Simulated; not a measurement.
# BiTe (Fm-3m): convergence test of the plane-wave cutoff, by script

Aim: a convergence test of the plane-wave cutoff, for BiTe (Fm-3m), run from a script.

All numbers are computed with an electronic-structure code through its Python package. Level of theory: DFT PBE, plane waves, PAW.

**1. The system**

It takes space group Fm-3m (No. 225, cubic). The conventional cell has a = 6.470 Å, b = 6.470 Å, c = 6.470 Å, α = 90.00°, β = 90.00°, γ = 90.00°. Around Bi (site symmetry m-3m) lie 6 Te at 3.23 Å. Te (site symmetry m-3m) is surrounded by 6 Bi at 3.23 Å.

No structure file is read: the coordinates are typed or built in the script.

**2. The code**

Contents of run_ecut.py:

```python
# -*- coding: utf-8 -*-
'''Convergence of BiTe with the plane-wave cutoff.'''

import dft
from ase import Atoms
import matplotlib.pyplot as plt


def main():
    atoms = Atoms(
        ['Bi', 'Te'],
        scaled_positions=[
            [0.0, 0.0, 0.0],
            [0.5, 0.5, 0.5],
        ],
        cell=[
            [0.0, 3.235, 3.235],
            [3.235, 0.0, 3.235],
            [3.235, 3.235, 0.0],
        ],
        pbc=True,
    )
    xtal = dft.Crystal.from_ase(atoms)

    setup = (
        xtal.calculation()
        .kpoints(6)
        .occupations('Fermi-Dirac', width=0.15)
        .functional(dft.Functional.PBE)
        .band_table()
    )

    rows = []
    for value in [250, 350, 450, 550, 650]:
        report = setup.basis(value).run(threads=1).report
        rows.append((value, report['free_energy_ev'] / len(report['lattice']['sites']), report['n_iterations'], report['gap_by_band_count_ev'], report['n_pw']))

    print(' cutoff (eV)   F/atom (eV)    iterations  gap by band count (eV)   plane waves')
    for row in rows:
        print(f'{str(row[0]):>12s}  {row[1]:12.5f}  {row[2]:12d}  {row[3]:22.3f}  {row[4]:12d}')

    # the last row is the reference
    for row in rows[:-1]:
        shift = 1000 * (row[1] - rows[-1][1])
        print(f'{row[0]}: {shift:+.2f} meV/atom' + ('  (within 5 meV)' if abs(shift) < 5 else ''))
    plt.figure(figsize=(4.5, 3))
    plt.plot([str(row[0]) for row in rows], [1000 * (row[1] - rows[-1][1]) for row in rows], 'o-')
    plt.xlabel('cutoff (eV)')
    plt.ylabel('F - F(last) (meV/atom)')
    plt.tight_layout()
    plt.savefig('ecut.png', dpi=100)


if __name__ == '__main__':
    main()
```

**3. The input behind the calls**

The engine receives this input (first run):

```yaml
crystal:
  lattice:
    - [0.0, 3.235, 3.235]
    - [3.235, 0.0, 3.235]
    - [3.235, 3.235, 0.0]
  atoms:
    - { symbol: Bi, position: [0.0, 0.0, 0.0] }
    - { symbol: Te, position: [0.5, 0.5, 0.5] }
basis:
  ecutwfc: 250.0
kpoints:
  mp_grid:
    grid: [6, 6, 6]
hamiltonian:
  xc: pbe
scf:
  occupations:
    method: fermi_dirac
    width: 0.15
output:
  eigenvalues: true
```

**4. Launch**

Launch:

```bash
python run_ecut.py
```

The log of the run:

```text
DeckWarning: basis.ecutwfc = 250 eV is below the records' recommended 420 eV, and the density's cutoff is lower with it unless basis.ecutrho_ratio is high enough to keep the records' density cutoff: compare with a run at a higher cutoff
DeckWarning: basis.ecutwfc = 350 eV is below the records' recommended 420 eV, and the density's cutoff is lower with it unless basis.ecutrho_ratio is high enough to keep the records' density cutoff: compare with a run at a higher cutoff
 cutoff (eV)   F/atom (eV)    iterations  gap by band count (eV)   plane waves
         250   -9687.42557             6                  -3.353           609
         350   -9688.34792             6                  -3.340           965
         450   -9688.35155             6                  -3.340          1459
         550   -9688.35211             6                  -3.340          1989
         650   -9688.35219             6                  -3.340          2637
250: +926.61 meV/atom
350: +4.27 meV/atom  (within 5 meV)
450: +0.64 meV/atom  (within 5 meV)
550: +0.08 meV/atom  (within 5 meV)
```

(Warnings from the package without file and line.)

Run time: 8.9 s. Hardware: 1 thread, shared host.

**5. What changed from run to run**

The engine's inputs for some of the other runs:

Run 2, against run 1:

```diff
@@ -10 +10 @@
-  ecutwfc: 250.0
+  ecutwfc: 350.0
```

Run 3, against run 1:

```diff
@@ -10 +10 @@
-  ecutwfc: 250.0
+  ecutwfc: 450.0
```

Run 5, against run 1:

```diff
@@ -10 +10 @@
-  ecutwfc: 250.0
+  ecutwfc: 650.0
```

Lines on the test bed's own set-up are left out of the output.

A comment line of the script is reworded here; the code is as run.

**6. The engine's runs**

The 5 runs, in the order started:

| run | cutoff (eV) | energy from run 5 (meV/atom) | SCF cycles | CPU time (s) |
| --- | --- | --- | --- | --- |
| 1 | 250 | 926.61 | 6 | 0.72 |
| 2 | 350 | 4.27 | 6 | 1.1 |
| 3 | 450 | 0.64 | 6 | 1.1 |
| 4 | 550 | 0.08 | 6 | 1.8 |
| 5 | 650 | 0.00 | 6 | 1.6 |

Energies are free energies F = E - TS of the smeared occupations. 

**7. Results**

| quantity | value |
| --- | --- |
| runs compared | 5 |
| last run but one, from the last | +0.08 meV/atom |
| within 5 meV/atom of the last run from | 350 |

In words: Runs 1, 2: each has a cutoff under the recommended one, so what rests on them isn't a property of the system. From 350 eV on it stays within 5 meV an atom of the value at 650 eV; the first row (250 eV) is off by 926.6 meV and the last but one by 0.08 meV. The energy falls steadily, as expected when plane waves are added. What to keep in mind:
- The mesh is modest for a metal, so energies can be off by several to tens of meV an atom and pressures by half a GPa or more; differences at equal mesh fare better.
- The smearing is wide enough that free energy and stress hold a thermal part of the electrons.
- Shifts are counted from the last row, which is itself no proven limit. Spin-orbit coupling is left out, though heavy elements are present.
